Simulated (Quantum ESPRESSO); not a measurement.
# Mn2Ge (F-43m) in Quantum ESPRESSO: settings compared

Aim: see how the results for Mn2Ge move with the level of theory and the settings. Levels: PBEsol, LDA. Tasks: band structure, single point, equation of state.

All numbers are computed with Quantum ESPRESSO 7.5; they aren't measurements. Logs are shortened: lines on timing, memory, paths and dates and some standing lists are left out, and cuts for length are marked.

## (1) The structure

It takes space group F-43m (No. 216, cubic). Conventional cell: a = 5.462 Å, b = 5.462 Å, c = 5.462 Å, α = 90.00°, β = 90.00°, γ = 90.00°. Ge (site symmetry -43m) is surrounded by 4 Mn at 2.37 Å. Mn (site symmetry -43m) is surrounded by 4 Mn at 2.37 Å. Mn (site symmetry -43m) is surrounded by 4 Ge at 2.37 Å and 4 Mn at 2.37 Å.

The cell comes from a database or a generator and needn't be the stable form of this composition.

## (2) Band structure, PBEsol, collinear spin, ferromagnetic start

Input file pw.in:

```
&CONTROL
  calculation = 'scf'
  prefix = 'pwscf'
  outdir = './tmp'
  pseudo_dir = './pseudo'
  tprnfor = .true.
  tstress = .true.
  disk_io = 'low'
/
&SYSTEM
  ibrav = 0
  nat = 3
  ntyp = 2
  ecutwfc = 45
  ecutrho = 360
  nbnd = 34
  occupations = 'smearing'
  smearing = 'fd'
  degauss = 0.00367493
  nspin = 2
  starting_magnetization(1) = 0
  starting_magnetization(2) = 0.2667
/
&ELECTRONS
  conv_thr = 6d-10
  electron_maxstep = 120
  mixing_beta = 0.3
/
ATOMIC_SPECIES
Ge    72.6300 ge_pbesol_v1.4.uspp.F.UPF
Mn    54.9380 mn_pbesol_v1.5.uspp.F.UPF
CELL_PARAMETERS angstrom
   0.0000000000    2.7309590000    2.7309590000
   2.7309590000    0.0000000000    2.7309590000
   2.7309590000    2.7309590000    0.0000000000
ATOMIC_POSITIONS crystal
Ge     0.7500000000    0.7500000000    0.7500000000
Mn     0.2500000000    0.2500000000    0.2500000000
Mn     0.0000000000    0.0000000000    0.0000000000
K_POINTS automatic
8 8 8 0 0 0
```

Input file bands.in:

```
&CONTROL
  calculation = 'bands'
  prefix = 'pwscf'
  outdir = './tmp'
  pseudo_dir = './pseudo'
  disk_io = 'low'
  verbosity = 'high'
/
&SYSTEM
  ibrav = 0
  nat = 3
  ntyp = 2
  ecutwfc = 45
  ecutrho = 360
  nbnd = 34
  occupations = 'smearing'
  smearing = 'fd'
  degauss = 0.00367493
  nspin = 2
  starting_magnetization(1) = 0
  starting_magnetization(2) = 0.2667
/
&ELECTRONS
  conv_thr = 1d-08
  electron_maxstep = 120
  mixing_beta = 0.3
  diago_full_acc = .true.
  startingwfc = 'random'
/
ATOMIC_SPECIES
Ge    72.6300 ge_pbesol_v1.4.uspp.F.UPF
Mn    54.9380 mn_pbesol_v1.5.uspp.F.UPF
CELL_PARAMETERS angstrom
   0.0000000000    2.7309590000    2.7309590000
   2.7309590000    0.0000000000    2.7309590000
   2.7309590000    2.7309590000    0.0000000000
ATOMIC_POSITIONS crystal
Ge     0.7500000000    0.7500000000    0.7500000000
Mn     0.2500000000    0.2500000000    0.2500000000
Mn     0.0000000000    0.0000000000    0.0000000000
K_POINTS crystal
60
 0.0000000000  0.0000000000  0.0000000000 1
 0.0625000000  0.0000000000  0.0625000000 1
 0.1250000000  0.0000000000  0.1250000000 1
 0.1875000000  0.0000000000  0.1875000000 1
 0.2500000000  0.0000000000  0.2500000000 1
 0.3125000000  0.0000000000  0.3125000000 1
 0.3750000000  0.0000000000  0.3750000000 1
 0.4375000000  0.0000000000  0.4375000000 1
 0.5000000000  0.0000000000  0.5000000000 1
 0.5000000000  0.0625000000  0.5625000000 1
 0.5000000000  0.1250000000  0.6250000000 1
 0.5000000000  0.1875000000  0.6875000000 1
 0.5000000000  0.2500000000  0.7500000000 1
 0.4375000000  0.3125000000  0.7500000000 1
 0.3750000000  0.3750000000  0.7500000000 1
 0.3375000000  0.3375000000  0.6750000000 1
 0.3000000000  0.3000000000  0.6000000000 1
 0.2625000000  0.2625000000  0.5250000000 1
 0.2250000000  0.2250000000  0.4500000000 1
 0.1875000000  0.1875000000  0.3750000000 1
 0.1500000000  0.1500000000  0.3000000000 1
 0.1125000000  0.1125000000  0.2250000000 1
 0.0750000000  0.0750000000  0.1500000000 1
 0.0375000000  0.0375000000  0.0750000000 1
 0.0000000000  0.0000000000  0.0000000000 1
 0.0625000000  0.0625000000  0.0625000000 1
 0.1250000000  0.1250000000  0.1250000000 1
 0.1875000000  0.1875000000  0.1875000000 1
 0.2500000000  0.2500000000  0.2500000000 1
 0.3125000000  0.3125000000  0.3125000000 1
 0.3750000000  0.3750000000  0.3750000000 1
 0.4375000000  0.4375000000  0.4375000000 1
 0.5000000000  0.5000000000  0.5000000000 1
 0.5250000000  0.4500000000  0.5250000000 1
 0.5500000000  0.4000000000  0.5500000000 1
 0.5750000000  0.3500000000  0.5750000000 1
 0.6000000000  0.3000000000  0.6000000000 1
 0.6250000000  0.2500000000  0.6250000000 1
 0.5833333333  0.2500000000  0.6666666667 1
 0.5416666667  0.2500000000  0.7083333333 1
 0.5000000000  0.2500000000  0.7500000000 1
 0.5000000000  0.2857142857  0.7142857143 1
 0.5000000000  0.3214285714  0.6785714286 1
 0.5000000000  0.3571428571  0.6428571429 1
 0.5000000000  0.3928571429  0.6071428571 1
 0.5000000000  0.4285714286  0.5714285714 1
 0.5000000000  0.4642857143  0.5357142857 1
 0.5000000000  0.5000000000  0.5000000000 1
 0.4821428571  0.4821428571  0.5357142857 1
 0.4642857143  0.4642857143  0.5714285714 1
 0.4464285714  0.4464285714  0.6071428571 1
 0.4285714286  0.4285714286  0.6428571429 1
 0.4107142857  0.4107142857  0.6785714286 1
 0.3928571429  0.3928571429  0.7142857143 1
 0.3750000000  0.3750000000  0.7500000000 1
 0.6250000000  0.2500000000  0.6250000000 1
 0.5937500000  0.1875000000  0.5937500000 1
 0.5625000000  0.1250000000  0.5625000000 1
 0.5312500000  0.0625000000  0.5312500000 1
 0.5000000000  0.0000000000  0.5000000000 1
```

Potentials or basis: GBRV 1.5 PBEsol.

Run with:

```sh
> OMP_NUM_THREADS=1 mpirun -n 2 pw.x -nk 2 -in pw.in > pw.out
> OMP_NUM_THREADS=1 mpirun -n 2 pw.x -nk 2 -in bands.in > bands.out
```

pw.out:

```text
This program is part of the open-source Quantum ESPRESSO suite
     for quantum simulation of materials; please cite
[... 6 lines left out ...]
     using ibrav=0 with symmetry is DISCOURAGED, use correct ibrav instead

     K-points division:     npool     =       2
     Subspace diagonalization in iterative solution of the eigenvalue problem:
     a serial algorithm will be used

     G-vector sticks info
     --------------------
     sticks:   dense  smooth     PW     G-vecs:    dense   smooth      PW
     Sum        1333     661    199                31775    11191    1917

     Using Slab Decomposition

     bravais-lattice index     =            0
     lattice parameter (alat)  =       7.2984  a.u.
     unit-cell volume          =     274.8984 (a.u.)^3
     number of atoms/cell      =            3
     number of atomic types    =            2
     number of electrons       =        44.00
     number of Kohn-Sham states=           34
     kinetic-energy cutoff     =      45.0000  Ry
     charge density cutoff     =     360.0000  Ry
     scf convergence threshold =      6.0E-10
     mixing beta               =       0.3000
     number of iterations used =            8  plain     mixing
     Exchange-correlation= SLA  PW   PSX  PSC
                           (   1   4  10   8   0   0   0)

     celldm(1)=   7.298423  celldm(2)=   0.000000  celldm(3)=   0.000000
     celldm(4)=   0.000000  celldm(5)=   0.000000  celldm(6)=   0.000000

     crystal axes: (cart. coord. in units of alat)
               a(1) = (   0.000000   0.707107   0.707107 )
               a(2) = (   0.707107   0.000000   0.707107 )
               a(3) = (   0.707107   0.707107   0.000000 )

     reciprocal axes: (cart. coord. in units 2 pi/alat)
               b(1) = ( -0.707107  0.707107  0.707107 )
               b(2) = (  0.707107 -0.707107  0.707107 )
               b(3) = (  0.707107  0.707107 -0.707107 )

     PseudoPot. # 1 for Ge read from file:
     ge_pbesol_v1.4.uspp.F.UPF
     Pseudo is Ultrasoft + core correction, Zval = 14.0
     Generated by new atomic code, or converted to UPF format
     Using radial grid of  873 points,  6 beta functions with:
                l(1) =   0
                l(2) =   0
                l(3) =   1
                l(4) =   1
                l(5) =   2
                l(6) =   2
     Q(r) pseudized with  8 coefficients,  rinner =    1.400   1.400   1.400
                                                       1.400   1.400

     PseudoPot. # 2 for Mn read from file:
     mn_pbesol_v1.5.uspp.F.UPF
     Pseudo is Ultrasoft + core correction, Zval = 15.0
     Generated by new atomic code, or converted to UPF format
     Using radial grid of  859 points,  6 beta functions with:
                l(1) =   0
                l(2) =   0
                l(3) =   1
                l(4) =   1
                l(5) =   2
                l(6) =   2
     Q(r) pseudized with  8 coefficients,  rinner =    0.950   0.950   0.950
                                                       0.950   0.950

     atomic species   valence    mass     pseudopotential
     Ge               14.00    72.63000     Ge( 1.00)
     Mn               15.00    54.93800     Mn( 1.00)

     Starting magnetic structure
     atomic species   magnetization
     Ge              0.000
     Mn              0.267

     24 Sym. Ops. (no inversion) found

   Cartesian axes

     site n.     atom                  positions (alat units)
         1        Ge     tau(   1) = (   1.0606602   1.0606602   1.0606602  )
         2        Mn     tau(   2) = (   0.3535534   0.3535534   0.3535534  )
         3        Mn     tau(   3) = (   0.0000000   0.0000000   0.0000000  )

     number of k points=    29  Fermi-Dirac smearing, width (Ry)=  0.0037
                       cart. coord. in units 2pi/alat
        k(    1) = (   0.0000000   0.0000000   0.0000000), wk =   0.0019531
        k(    2) = (   0.0883883   0.0883883  -0.0883883), wk =   0.0156250
        k(    3) = (   0.1767767   0.1767767  -0.1767767), wk =   0.0156250
[... 40 lines left out ...]
    -8.7763  -8.7757  -8.7708  -8.7646  -8.7608   6.4574  10.5691  11.1970
    12.0677  13.2451  13.5892  13.8134  14.1691  14.8747  15.1289  16.0415
    16.2281  16.6271  17.2994  22.0492  23.6398  25.1357  26.4182  28.3658
    28.5536  31.9497

          k =-0.7071 0.1768-0.0000 (  1400 PWs)   bands (ev):

   -63.7988 -63.4566 -32.8167 -32.8166 -32.6936 -32.3915 -32.2642 -32.2636
    -8.7824  -8.7705  -8.7705  -8.7664  -8.7601   6.5601  10.4140  11.9514
    12.5191  13.1347  13.4496  13.7164  14.0473  14.9232  15.0506  15.7098
    16.0598  16.2763  16.5208  20.9238  22.9971  26.7658  27.8288  29.9254
    31.2773  31.9964

          k =-0.7071 0.3536 0.0000 (  1424 PWs)   bands (ev):

   -63.7988 -63.4566 -32.8173 -32.8171 -32.6929 -32.3903 -32.2651 -32.2637
    -8.7769  -8.7759  -8.7710  -8.7646  -8.7605   6.6309  10.8550  11.2656
    12.0930  13.1161  13.6516  13.7747  13.7773  15.1359  15.2835  15.7337
    15.9559  16.3408  16.5335  23.2751  23.5803  24.5940  25.5256  30.3116
    30.6863  32.1302

 ------ SPIN DOWN ----------

          k = 0.0000 0.0000 0.0000 (  1411 PWs)   bands (ev):

   -63.8208 -63.4344 -32.7590 -32.7590 -32.7590 -32.3190 -32.3190 -32.3190
    -8.7752  -8.7752  -8.7752  -8.7676  -8.7676   4.0149  12.4479  12.4479
    12.4479  12.8479  12.8479  14.0643  14.0643  14.0643  16.2341  16.2341
    20.2355  20.2355  20.2355  20.4016  24.0034  24.0034  24.0034  26.3764
    26.5036  26.5036
[... 147 lines left out ...]
   -63.7992 -63.4561 -32.8222 -32.8071 -32.6982 -32.3858 -32.2720 -32.2603
    -8.7805  -8.7723  -8.7695  -8.7665  -8.7602   6.5704  10.6212  11.2081
    12.3753  13.1101  13.7064  13.8086  14.1378  14.4910  15.5061  15.8291
    16.0775  16.5300  16.8027  20.7820  24.1944  26.5006  27.0389  28.0796
    29.1800  32.7263

          k =-0.7071 0.0000 0.0000 (  1388 PWs)   bands (ev):

   -63.7987 -63.4566 -32.8159 -32.8159 -32.6942 -32.3927 -32.2634 -32.2634
    -8.7848  -8.7699  -8.7681  -8.7681  -8.7600   6.4936  10.2028  12.5674
    12.9934  13.1566  13.1566  14.1297  14.1297  14.4160  14.7161  15.6883
    16.1825  16.1825  16.4857  20.0015  22.2444  29.4981  29.4981  30.0290
    31.1145  31.9917
[... 43 lines left out ...]
   -63.8004 -63.4549 -32.8198 -32.8027 -32.7047 -32.3779 -32.2768 -32.2629
    -8.7763  -8.7757  -8.7708  -8.7646  -8.7608   6.4574  10.5691  11.1970
    12.0677  13.2452  13.5892  13.8135  14.1692  14.8748  15.1290  16.0416
    16.2282  16.6271  17.2994  22.0492  23.6398  25.1357  26.4182  28.3658
    28.5536  31.9497

          k =-0.7071 0.1768-0.0000 (  1400 PWs)   bands (ev):

   -63.7987 -63.4566 -32.8166 -32.8165 -32.6935 -32.3914 -32.2642 -32.2635
    -8.7824  -8.7706  -8.7705  -8.7664  -8.7601   6.5601  10.4140  11.9514
    12.5191  13.1348  13.4496  13.7165  14.0474  14.9233  15.0507  15.7099
    16.0598  16.2763  16.5209  20.9238  22.9970  26.7658  27.8287  29.9254
    31.2773  31.9963

          k =-0.7071 0.3536 0.0000 (  1424 PWs)   bands (ev):

   -63.7987 -63.4566 -32.8173 -32.8170 -32.6928 -32.3902 -32.2651 -32.2637
    -8.7769  -8.7759  -8.7710  -8.7646  -8.7605   6.6308  10.8550  11.2656
    12.0931  13.1162  13.6516  13.7747  13.7773  15.1359  15.2837  15.7338
    15.9559  16.3408  16.5336  23.2751  23.5803  24.5940  25.5256  30.3116
    30.6863  32.1301

     the Fermi energy is    15.0748 ev

!    total energy              =    -635.32699442 Ry
     estimated scf accuracy    <          7.7E-11 Ry
     smearing contrib. (-TS)   =      -0.00128860 Ry
     internal energy E=F+TS    =    -635.32570582 Ry

     The total energy is F=E-TS. E is the sum of the following terms:
     one-electron contribution =    -312.97935188 Ry
     hartree contribution      =     186.79254541 Ry
     xc contribution           =    -110.24519363 Ry
     ewald contribution        =    -398.89370572 Ry

     total magnetization       =     0.00 Bohr mag/cell
     absolute magnetization    =     0.00 Bohr mag/cell

     convergence has been achieved in  28 iterations

     Forces acting on atoms (cartesian axes, Ry/au):

     atom    1 type  1   force =    -0.00000000   -0.00000000   -0.00000000
     atom    2 type  2   force =    -0.00000000   -0.00000000    0.00000000
     atom    3 type  2   force =    -0.00000000   -0.00000000    0.00000000

     Total force =     0.000000     Total SCF correction =     0.000000

     Computing stress (Cartesian axis) and pressure

          total   stress  (Ry/bohr**3)                   (kbar)     P=      -77.38
  -0.00052602   0.00000000   0.00000000          -77.38        0.00        0.00
   0.00000000  -0.00052602   0.00000000            0.00      -77.38        0.00
   0.00000000   0.00000000  -0.00052602            0.00        0.00      -77.38

=------------------------------------------------------------------------------=
   JOB DONE.
=------------------------------------------------------------------------------=
```

It took 74 s on 2 MPI ranks of Arm Neoverse V2, shared host; peak memory 0.26 GiB.

What came out:

```yaml
Free_energy: -8644.0641 eV
Pressure: -7.7 GPa
Band_gap_on_the_k_mesh: none (metal or under the smearing width)
Net_moment: 0.00 μB per cell
Absolute_moment: 0.00 μB per cell
Valence_electrons_inside_the_program's_atomic_spheres: Ge 11.70; Mn 13.05, 13.24
```

Levels at the corners of the path, in eV from the Fermi level:
Spin up:
| point | band 19 | band 20 | band 21 | band 22 | band 23 | band 24 | band 25 | band 26 |
| --- | --- | --- | --- | --- | --- | --- | --- | --- |
| Γ | -2.23 | -1.01 | -1.01 | -1.01 | 1.16 | 1.16 | 5.16 | 5.16 |
| X | -1.92 | -0.95 | -0.95 | -0.66 | -0.36 | 0.61 | 1.11 | 1.11 |
| W | -1.42 | -1.30 | -1.30 | 0.06 | 0.21 | 0.66 | 0.88 | 1.27 |
| K | -1.37 | -1.27 | -0.94 | -0.58 | 0.43 | 0.75 | 1.00 | 1.46 |
| Γ | -2.23 | -1.01 | -1.01 | -1.01 | 1.16 | 1.16 | 5.16 | 5.16 |
| L | -1.77 | -1.59 | 0.07 | 0.07 | 0.69 | 0.69 | 1.06 | 4.42 |
| U | -1.37 | -1.27 | -0.94 | -0.58 | 0.43 | 0.75 | 1.00 | 1.46 |
| W | -1.42 | -1.30 | -1.30 | 0.06 | 0.21 | 0.66 | 0.88 | 1.27 |
| L | -1.77 | -1.59 | 0.07 | 0.07 | 0.69 | 0.69 | 1.06 | 4.42 |
| K | -1.37 | -1.27 | -0.94 | -0.58 | 0.43 | 0.75 | 1.00 | 1.46 |
| U | -1.37 | -1.27 | -0.94 | -0.58 | 0.43 | 0.75 | 1.00 | 1.46 |
| X | -1.92 | -0.95 | -0.95 | -0.66 | -0.36 | 0.61 | 1.11 | 1.11 |
Spin down:
| point | band 19 | band 20 | band 21 | band 22 | band 23 | band 24 | band 25 | band 26 |
| --- | --- | --- | --- | --- | --- | --- | --- | --- |
| Γ | -2.23 | -1.01 | -1.01 | -1.01 | 1.16 | 1.16 | 5.16 | 5.16 |
| X | -1.92 | -0.95 | -0.95 | -0.66 | -0.36 | 0.61 | 1.11 | 1.11 |
| W | -1.42 | -1.30 | -1.30 | 0.06 | 0.21 | 0.66 | 0.88 | 1.27 |
| K | -1.37 | -1.27 | -0.94 | -0.58 | 0.43 | 0.75 | 1.00 | 1.46 |
| Γ | -2.23 | -1.01 | -1.01 | -1.01 | 1.16 | 1.16 | 5.16 | 5.16 |
| L | -1.77 | -1.59 | 0.07 | 0.07 | 0.69 | 0.69 | 1.06 | 4.42 |
| U | -1.37 | -1.27 | -0.94 | -0.58 | 0.43 | 0.75 | 1.00 | 1.46 |
| W | -1.42 | -1.30 | -1.30 | 0.06 | 0.21 | 0.66 | 0.88 | 1.27 |
| L | -1.77 | -1.59 | 0.07 | 0.07 | 0.69 | 0.69 | 1.06 | 4.42 |
| K | -1.37 | -1.27 | -0.94 | -0.58 | 0.43 | 0.75 | 1.00 | 1.46 |
| U | -1.37 | -1.27 | -0.94 | -0.58 | 0.43 | 0.75 | 1.00 | 1.46 |
| X | -1.92 | -0.95 | -0.95 | -0.66 | -0.36 | 0.61 | 1.11 | 1.11 |

Caveat: the starting moments collapsed, and a magnetic state may lie lower.

(Part 1 of 2 ends here.)
